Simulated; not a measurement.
# Ge: stress in a strained cell

Ge is deformed so: equal xy, yz and zx engineering shear strains of +2 %. What stress and forces result, by LAPW, PAW and all-electron datasets made for the crystal?

Computed with an electronic-structure code (DFT PBEsol, scalar-relativistic, unless a step's input says otherwise).

## 1. The system as given

It takes space group P6_3/mmc (No. 194, hexagonal). Conventional cell: a = 3.998 Å, b = 3.998 Å, c = 6.599 Å, α = 90.00°, β = 90.00°, γ = 120.00°. Ge (site symmetry 3m) has 4 Ge at 2.45 to 2.47 Å as nearest neighbours.

As a file:

```
Ge
1.0
     3.99759    0.00000    0.00000
    -1.99879    3.46201    0.00000
     0.00000    0.00000    6.59938
Ge
4
Cartesian
  1.9988 1.1540 0.4151
  0.0000 2.3080 3.7148
  1.9988 1.1540 2.8846
  0.0000 2.3080 6.1843
```

Atoms are numbered in the order of the input: Ge1, Ge2, Ge3, Ge4.

## 2. The deformed structure

Space group P6_3/mmc before, P-1 after.

## 3. Full-potential LAPW

File input.yaml:

```yaml
crystal:
  lattice:
    - [3.9975858431, 0.0399758584, 0.0399758584]
    - [-1.9641728126, 3.4420229648, 0.0146321797]
    - [0.0659937795, 0.0659937795, 6.59937795]
  atoms:
    - { symbol: Ge, position: [0.6666666667, 0.3333333333, 0.06290125] }
    - { symbol: Ge, position: [0.3333333333, 0.6666666667, 0.56290125] }
    - { symbol: Ge, position: [0.6666666667, 0.3333333333, 0.43709875] }
    - { symbol: Ge, position: [0.3333333333, 0.6666666667, 0.93709875] }
kpoints:
  mp_grid: { grid: [11, 11, 6] }
  band_path:
    path:
      - [0.0, 0.0, 0.0]
      - [0.0, -0.5, 0.0]
      - [0.0, 0.0, 0.5]
      - [0.0, 0.0, 0.0]
      - [-0.5, 0.0, 0.0]
      - [-0.5, 0.5, -0.5]
      - [0.0, 0.0, 0.0]
      - [-0.5, 0.0, -0.5]
      - [-0.5, 0.5, 0.0]
    npoints: 5
scf:
  occupations: { method: fermi_dirac, width: 0.05 }
hamiltonian:
  xc: pbesol
  pseudopotentials: { kind: all_electron, lapw: { basis_error: 0.001 } }
output:
  forces: true
  stress: true
  eigenvalues: true
```

On the command line:

```bash
$ dft run input.yaml --threads 1 --pin off --max-ram 6144MiB --backend cpu --events-out ev --progress --plain --runs-dir out
```

The log of the run:

```text
LAPW: plane waves up to 9.217 Å⁻¹, error target 1.0e-3 eV per atom; small_component_spin mean_spin; Ge in spheres of 1.214 Å, 22 of its electrons in bands, Dirac shells []
Engine: dft
Pseudopotentials: kind: all_electron
Pseudopotential: Ge, LAPW, valence charge 22, Koelling and Harmon's equation, gaussian nucleus
Functional definition: PBEsol
  exchange = pbesol_x
  correlation = pbesol_c
Crystal: 4 atoms, lattice volume = 91.306 Å³
Basis set: ecut = 323.6656374470472 eV, 1199 PW (Γ), exchange–correlation at level 2
Bands: 53, of which v1, the nominal top of the filled ones, is band 44 counted from 1 (43 counted from 0)
Symmetry: 2 space group operations
Space group: P-1 (ITA 2), of the structure as read, at distance tolerance 4.5e-5 Å
k-points: 364 of 726
Non-local potential: Ge, projectors of the file, none
Initial density: superposition of atomic densities (chi_scale 0.1, normalization cell)
Initial wavefunctions: plane waves of lowest kinetic energy (no species holds an atomic orbital)
Functional: x = pbesol(κ = 0.804, μ = 0.12345679012345678), c = pbesol(β = 0.046)
iter 1 solved again at ethr=9.17e-4 eV; its pass at ethr=1.00e-1 eV (dr2=8.07e-1 eV) is discarded
SCF iter   1: F=—  HF=-228299.506068 eV  |F-HF|=—  |Δ(HF+E_count)|=         —  Δρ=2.86e-2  dr2=8.11e-1  ethr=9.17e-4  ⟨swp⟩=2.1  Hψ=118297  notcnv=0
preconditioner: auto → Kerker (q_TF=auto, 2.712 Å⁻¹)  [metal: Δε(μ)=0.063 eV  Ē_g=23.744 eV  σ=0.050 eV  W_gap=0.28  n_scr=34 (ndim 8)  ℏωp=29.1 eV  f_vac=0.087  D(μ)=0.12/eV (n_scr^D=0)]
SCF iter   2: F=—  HF=-228299.406089 eV  |F-HF|=—  |Δ(HF+E_count)|=   1.00e-1  Δρ=1.99e-2  dr2=4.89e-1  ethr=9.17e-4  ⟨swp⟩=2.0  Hψ=53937  notcnv=0
SCF iter   3: F=—  HF=-228299.346210 eV  |F-HF|=—  |Δ(HF+E_count)|=   5.99e-2  Δρ=6.90e-3  dr2=9.07e-2  ethr=5.55e-4  ⟨swp⟩=2.0  Hψ=57158  notcnv=0
SCF iter   4: F=—  HF=-228299.273829 eV  |F-HF|=—  |Δ(HF+E_count)|=   7.24e-2  Δρ=3.92e-3  dr2=2.82e-2  ethr=1.03e-4  ⟨swp⟩=2.0  Hψ=53912  notcnv=0
SCF iter   5: F=—  HF=-228299.271149 eV  |F-HF|=—  |Δ(HF+E_count)|=         —  Δρ=1.42e-3  dr2=2.94e-3  ethr=3.21e-5  ⟨swp⟩=2.0  Hψ=56675  notcnv=0
the basis was enlarged: its passes take 278.6 KiB over the memory plan, 1 of 1 planned eigensolver slots
iter 6 solved again at ethr=2.87e-7 eV; its pass at ethr=3.34e-6 eV (dr2=2.52e-4 eV) is discarded
SCF iter   6: F=—  HF=-228299.273306 eV  |F-HF|=—  |Δ(HF+E_count)|=   2.16e-3  Δρ=4.37e-4  dr2=2.52e-4  ethr=2.87e-7  ⟨swp⟩=2.0  Hψ=95668  notcnv=0
SCF iter   7: F=—  HF=-228299.273654 eV  |F-HF|=—  |Δ(HF+E_count)|=   3.48e-4  Δρ=1.19e-4  dr2=2.07e-5  ethr=2.87e-7  ⟨swp⟩=3.0  Hψ=56858  notcnv=0
SCF iter   8: F=—  HF=-228299.273679 eV  |F-HF|=—  |Δ(HF+E_count)|=   2.51e-5  Δρ=4.19e-5  dr2=2.98e-6  ethr=2.35e-8  ⟨swp⟩=3.0  Hψ=56695  notcnv=0
SCF iter   9: F=—  HF=-228299.273680 eV  |F-HF|=—  |Δ(HF+E_count)|=   9.83e-7  Δρ=1.32e-5  dr2=2.07e-7  ethr=3.39e-9  ⟨swp⟩=3.0  Hψ=56821  notcnv=0
SCF iter  10: F=—  HF=-228299.273680 eV  |F-HF|=—  |Δ(HF+E_count)|=   3.86e-8  Δρ=8.19e-6  dr2=7.57e-8  ethr=2.36e-10  ⟨swp⟩=3.0  Hψ=54749  notcnv=0
SCF iter  11: F=-228299.273680 eV  HF=-228299.273680 eV  |F-HF|=3.42e-8  |Δ(HF+E_count)|=   2.06e-8  Δρ=4.93e-6  dr2=2.93e-8  ethr=8.60e-11  ⟨swp⟩=3.0  Hψ=55320  notcnv=0
SCF 1 converged in 11 iterations: F = -228299.273680 eV  dr2 = 2.93e-8
NSCF: frozen V_eff on 41 k-points
SCF converged after 11 iterations
Free energy (F): -228299.273680 eV
Harris-Foulkes:  -228299.273680 eV  (|F-HF|=3.42e-8)
Internal energy: -228299.272329 eV  (E = F + TS)
E sigma→0 (E₀):  -228299.273005 eV
Entropy (-TS):   -0.001351 eV (-0.338 meV/atom)
Fermi energy:    9.803813 eV
--- Per-component energies (eV) ---
  E_band       = -4184.697809
  E_kinetic    = 233062.542729
  E_xc         = -8512.133863
  E_electrostatic = -452849.681196  (all electrons and nuclei)
  E_smearing   = -0.001351  (= −TS)
  E_closure    = 0.000000  (closes the sum)
  E_atoms      = -228279.676078  (free atoms, spherical and without spin; not in F)
  Σ components = -228299.273680   (vs F -228299.273680, Δ=0.00e0)
  Basis errors (estimates in eV, not in F): energy 4.3e-4 per atom: plane waves 4.0e-4 (2.3e-4 summed), levels above the bands 1.5e-63, relativity 1.3e-8, radial functions 3.5e-5, core shells 8.3e-11; eigenvalues (radial functions only) 4.1e-7; not estimated: angular momenta, meshes, grids; target (lapw.basis_error) 1.0e-3; muffin-tin radii Ge 1.214 Å
--- Forces (eV/Å), atoms counted from 1 ---
  atom   1  Ge     0.03516548    -0.10832115     0.00238622
  atom   2  Ge    -0.24307386    -0.09870276     0.01151871
  atom   3  Ge     0.24307386     0.09870276    -0.01151871
  atom   4  Ge    -0.03516548     0.10832115    -0.00238622
  max |Σ_I F_I| component: 6.94e-18 eV/Å
--- Stress (GPa, compression-positive) ---
        0.078471      -1.355346      -0.961794
       -1.355346       0.066401      -0.960829
       -0.961794      -0.960829      -0.101657
  P = ⅓ Tr σ = 0.0144 GPa (0.144 kbar)
--- Band table (eV; the first three rows and the last of 364) ---
  k-point 0: bands = ["-153.6654", "-153.6643", "-153.6637", "-153.6625", "-100.9792", "-100.9788", "-100.9776", "-100.9771", "-100.9749", "-100.9744", "-100.9714", "-100.9711", "-100.9704", "-100.9685", "-100.9645", "-100.9641", "-15.1155", "-15.1015", "-15.0770", "-15.0737", "-15.0565", "-15.0564", "-15.0447", "-15.0426", "-14.9940", "-14.9900", "-14.8694", "-14.8656", "-14.8538", "-14.8487", "-14.8309", "-14.8261", "-14.8172", "-14.8146", "-14.7925", "-14.7794", "-3.0121", "-0.9646", "2.1506", "8.2616", "8.3383", "9.6036", "9.6358", "9.7250", "9.8990", "9.9419", "11.9434", "12.1187", "12.5050", "14.2077", "14.4284", "15.7417", "16.9976"]
  k-point 1: bands = ["-153.6654", "-153.6643", "-153.6636", "-153.6625", "-100.9792", "-100.9787", "-100.9778", "-100.9771", "-100.9748", "-100.9745", "-100.9714", "-100.9711", "-100.9703", "-100.9685", "-100.9645", "-100.9641", "-15.1136", "-15.0997", "-15.0809", "-15.0744", "-15.0600", "-15.0567", "-15.0391", "-15.0383", "-14.9973", "-14.9937", "-14.8665", "-14.8637", "-14.8531", "-14.8488", "-14.8327", "-14.8312", "-14.8133", "-14.8118", "-14.7941", "-14.7813", "-2.9284", "-1.2311", "2.5862", "8.0702", "8.3381", "8.4143", "9.6915", "9.7280", "9.7687", "10.9042", "12.1159", "12.2968", "12.6018", "14.0149", "14.2338", "16.0005", "17.2447"]
  k-point 2: bands = ["-153.6654", "-153.6644", "-153.6635", "-153.6625", "-100.9791", "-100.9786", "-100.9780", "-100.9771", "-100.9747", "-100.9745", "-100.9714", "-100.9712", "-100.9702", "-100.9685", "-100.9644", "-100.9642", "-15.1085", "-15.0953", "-15.0885", "-15.0788", "-15.0618", "-15.0579", "-15.0290", "-15.0282", "-15.0057", "-15.0032", "-14.8597", "-14.8590", "-14.8510", "-14.8493", "-14.8395", "-14.8373", "-14.8096", "-14.8032", "-14.7982", "-14.7865", "-2.6805", "-1.7637", "3.6216", "6.4714", "8.5449", "8.6226", "9.3069", "9.3836", "9.9946", "10.8966", "12.5107", "12.7113", "13.5617", "13.7064", "13.7769", "16.5023", "16.9158"]
  k-point 363: bands = ["-153.6650", "-153.6641", "-153.6637", "-153.6630", "-100.9800", "-100.9788", "-100.9774", "-100.9769", "-100.9751", "-100.9736", "-100.9730", "-100.9704", "-100.9693", "-100.9672", "-100.9663", "-100.9639", "-15.1249", "-15.1206", "-15.1050", "-15.0993", "-15.0435", "-15.0218", "-14.9968", "-14.9837", "-14.9640", "-14.9460", "-14.9256", "-14.9093", "-14.9026", "-14.8689", "-14.8560", "-14.8537", "-14.7900", "-14.7855", "-14.7678", "-14.7641", "-1.2655", "0.2773", "1.4155", "3.3719", "5.4066", "6.5408", "7.4581", "7.8921", "10.9513", "11.4858", "13.0817", "13.1770", "14.6942", "15.1289", "17.2775", "17.6321", "18.2638"]
```

It took 8.4 min on 1 thread of Intel Xeon Platinum 8259CL at 2.50GHz (Skylake/Cascade Lake), shared host; peak memory 2.6 GiB.

In short: pressure 0.01 GPa; no gap; largest force 0.263 eV/Å.

## 4. PAW on the default files

Edit input.yaml of step 3 so:

```diff
@@ -12,14 +12,2 @@
   mp_grid: { grid: [11, 11, 6] }
-  band_path:
-    path:
-      - [0.0, 0.0, 0.0]
-      - [0.0, -0.5, 0.0]
-      - [0.0, 0.0, 0.5]
-      - [0.0, 0.0, 0.0]
-      - [-0.5, 0.0, 0.0]
-      - [-0.5, 0.5, -0.5]
-      - [0.0, 0.0, 0.0]
-      - [-0.5, 0.0, -0.5]
-      - [-0.5, 0.5, 0.0]
-    npoints: 5
 scf:
@@ -28,3 +16,3 @@
   xc: pbesol
-  pseudopotentials: { kind: all_electron, lapw: { basis_error: 0.001 } }
+  pseudopotentials: { kind: paw }
 output:
@@ -33 +21,2 @@
   eigenvalues: true
+  efg: { contact_densities: true }
```

On the command line:

```bash
$ dft run input.yaml --threads 1 --pin off --max-ram 6144MiB --backend cpu --events-out ev --progress --plain --runs-dir out
```

The log of the run:

```text
[... 1 set-up line as earlier in the session ...]
Pseudopotentials: kind: paw
Pseudopotential: Ge, paw, valence charge 14, recommended cutoff 420 eV (normal)
[... 3 set-up lines as earlier in the session ...]
Crystal: 4 atoms, lattice volume = 91.306 Å³
Basis set: ecut = 420 eV, 1787 PW (Γ), exchange–correlation on 54×54×90 points (8 copies of the dense FFT grid, shifted against one another)
Bands: 34, of which v1, the nominal top of the filled ones, is band 28 counted from 1 (27 counted from 0)
[... 2 set-up lines as earlier in the session ...]
k-points: 364 of 726
Non-local potential: Ge, projectors of the file, l = 0: 2, l = 1: 2, l = 2: 3, l = 3: 1
PAW form: soft (Blöchl's): semilocal exchange-correlation on the pseudo side does not see the compensation charge
PAW frozen core: Ge, regenerated for the run's functional, and the local potential with it (the file was generated under x = pbe(κ = 0.804, μ = 0.2195149727645171), c = pbe(β = 0.06672455060314922))
PAW one-centre angular grid: Ge, 590 points (default); XC on 64 Gauss nodes
Initial density: superposition of atomic densities (neutral atoms: chi_scale 0, normalization atom), corrected by the library's trained network
Initial wavefunctions: pseudopotential atomic-orbital guess
[... 1 set-up line as earlier in the session ...]
SCF iter   1: F=—  HF=-17013.908032 eV  |F-HF|=—  |Δ(HF+E_count)|=         —  Δρ=2.25e-3  dr2=5.41e-3  ethr=1.77e-3  ⟨swp⟩=6.1  Hψ=48112  notcnv=0  defer=1
preconditioner: auto → Resta (q_TF=auto, 2.515 Å⁻¹)  ε∞=2.7  [insulator: Δε(μ)=0.135 eV  Ē_g=22.477 eV  σ=0.050 eV  W_gap=0.55  n_scr=22 (ndim 8)  ℏωp=29.1 eV  f_vac=0.071  D(μ)=0.15/eV (n_scr^D=0)  ε∞_Penn≈2.7]
SCF iter   2: F=—  HF=-17013.904526 eV  |F-HF|=—  |Δ(HF+E_count)|=   3.51e-3  Δρ=1.42e-3  dr2=1.97e-3  ethr=9.65e-6  ⟨swp⟩=2.0  Hψ=25482  notcnv=0  defer=1
SCF iter   3: F=—  HF=-17013.904658 eV  |F-HF|=—  |Δ(HF+E_count)|=   1.32e-4  Δρ=6.99e-4  dr2=2.02e-4  ethr=3.52e-6  ⟨swp⟩=2.0  Hψ=22225  notcnv=0  defer=1
SCF iter   4: F=—  HF=-17013.904375 eV  |F-HF|=—  |Δ(HF+E_count)|=   2.83e-4  Δρ=2.01e-4  dr2=2.48e-5  ethr=3.61e-7  ⟨swp⟩=2.0  Hψ=22225  notcnv=0  defer=1
SCF iter   5: F=—  HF=-17013.904323 eV  |F-HF|=—  |Δ(HF+E_count)|=   5.18e-5  Δρ=1.19e-4  dr2=6.04e-6  ethr=4.43e-8  ⟨swp⟩=2.0  Hψ=13628  notcnv=0  defer=1
SCF iter   6: F=—  HF=-17013.904321 eV  |F-HF|=—  |Δ(HF+E_count)|=   2.09e-6  Δρ=2.29e-5  dr2=2.34e-7  ethr=1.08e-8  ⟨swp⟩=2.0  Hψ=21998  notcnv=0  defer=1
SCF iter   7: F=-17013.904321 eV  HF=-17013.904321 eV  |F-HF|=8.77e-10  |Δ(HF+E_count)|=   2.11e-7  Δρ=1.19e-6  dr2=1.22e-9  ethr=1.79e-10  ⟨swp⟩=6.6  Hψ=52814  notcnv=0
SCF 1 converged in 7 iterations: F = -17013.904321 eV  dr2 = 1.22e-9
SCF converged after 7 iterations
Free energy (F): -17013.904321 eV
Harris-Foulkes:  -17013.904321 eV  (|F-HF|=8.77e-10)
Internal energy: -17013.902963 eV  (E = F + TS)
E sigma→0 (E₀):  -17013.903642 eV
Entropy (-TS):   -0.001357 eV (-0.339 meV/atom)
Fermi energy:    8.401844 eV
--- Per-component energies (eV) ---
  E_band       = -610.439212
  E_kinetic    = 446.063072
  E_local      = -9926.560584  (includes V_loc(G=0)·N_el)
  E_nonlocal   = 1680.679964
  E_hartree    = 4350.834671
  E_xc         = -299.769656
  E_vxc        = -258.800905  (∫ρ·V_xc dr)
  E_paw        = -7916.632075  (= ΣΔE_a)
  E_vpaw       = -1253.493718  (= ΣTr[D̂ρ^β])
  E_aug_tail   = 0.001235  (compensation charges beyond the density's cutoff)
  E_ewald      = -5352.191336
  E_core_change = 3.671745  (= ΣΔE_core)
  E_smearing   = -0.001357  (= −TS)
  E_closure    = -0.000000  (closes the sum)
  Σ components = -17013.904321   (vs F -17013.904321, Δ=0.00e0)
--- Forces (eV/Å), atoms counted from 1 ---
  atom   1  Ge     0.03531406    -0.10850053     0.00258053
  atom   2  Ge    -0.24358307    -0.09887312     0.01171841
  atom   3  Ge     0.24358307     0.09887312    -0.01171841
  atom   4  Ge    -0.03531406     0.10850053    -0.00258053
  max |Σ_I F_I| component: 1.39e-17 eV/Å
--- Stress (GPa, compression-positive) ---
        0.080324      -1.355577      -0.961490
       -1.355577       0.068204      -0.960538
       -0.961490      -0.960538      -0.101248
  P = ⅓ Tr σ = 0.0158 GPa (0.158 kbar)
--- PAW observables at the nuclei: V_zz in 10²¹ V/m², potentials from the cell's mean, atoms counted from 1 ---
  atom   1  Ge V_zz =    -0.896340   η = 0.8754   by run symmetry: allowed
            electrostatic potential = -4321.246059 V   contact ρ = 209849.141154 e/Å³
  atom   2  Ge V_zz =    -1.570110   η = 0.8130   by run symmetry: allowed
            electrostatic potential = -4321.246120 V   contact ρ = 209849.139716 e/Å³
  atom   3  Ge V_zz =    -1.570110   η = 0.8130   by run symmetry: allowed
            electrostatic potential = -4321.246120 V   contact ρ = 209849.139716 e/Å³
  atom   4  Ge V_zz =    -0.896340   η = 0.8754   by run symmetry: allowed
            electrostatic potential = -4321.246059 V   contact ρ = 209849.141154 e/Å³
--- Band table (eV; the first three rows and the last of 364) ---
  k-point 0: bands = ["-16.5147", "-16.5008", "-16.4763", "-16.4730", "-16.4559", "-16.4558", "-16.4438", "-16.4418", "-16.3931", "-16.3891", "-16.2686", "-16.2647", "-16.2533", "-16.2482", "-16.2303", "-16.2255", "-16.2163", "-16.2137", "-16.1920", "-16.1788", "-4.4139", "-2.3662", "0.7487", "6.8604", "6.9371", "8.2028", "8.2316", "8.3180", "8.4982", "8.5412", "10.5407", "10.7159", "11.1019", "12.8047"]
  k-point 1: bands = ["-16.5128", "-16.4991", "-16.4801", "-16.4737", "-16.4594", "-16.4561", "-16.4383", "-16.4374", "-16.3964", "-16.3928", "-16.2657", "-16.2628", "-16.2526", "-16.2483", "-16.2321", "-16.2305", "-16.2125", "-16.2110", "-16.1935", "-16.1806", "-4.3302", "-2.6327", "1.1843", "6.6673", "6.9368", "7.0132", "8.2903", "8.3243", "8.3678", "9.4991", "10.7133", "10.8941", "11.1990", "12.6120"]
  k-point 2: bands = ["-16.5077", "-16.4946", "-16.4878", "-16.4781", "-16.4612", "-16.4573", "-16.4281", "-16.4273", "-16.4048", "-16.4023", "-16.2589", "-16.2582", "-16.2504", "-16.2488", "-16.2387", "-16.2366", "-16.2089", "-16.2025", "-16.1976", "-16.1858", "-4.0823", "-3.1654", "2.2196", "5.0689", "7.1437", "7.2215", "7.9059", "7.9826", "8.5903", "9.4918", "11.1082", "11.3087", "12.1590", "12.3026"]
  k-point 363: bands = ["-16.5240", "-16.5199", "-16.5043", "-16.4986", "-16.4428", "-16.4210", "-16.3960", "-16.3830", "-16.3632", "-16.3451", "-16.3248", "-16.3084", "-16.3019", "-16.2681", "-16.2551", "-16.2530", "-16.1895", "-16.1850", "-16.1673", "-16.1635", "-2.6672", "-1.1243", "0.0138", "1.9700", "4.0049", "5.1392", "6.0566", "6.4907", "9.5483", "10.0823", "11.6792", "11.7745", "13.2907", "13.7251"]
```

It took 50 s on 1 thread of Intel Xeon Platinum 8259CL at 2.50GHz (Skylake/Cascade Lake), shared host; peak memory 0.99 GiB.

Result: pressure 0.02 GPa; no gap; largest force 0.263 eV/Å; Vzz Ge1 -0.90 (η = 0.88), Ge2 -1.57 (η = 0.81) (10²¹ V/m²).

(Part 1 of 2 ends here.)
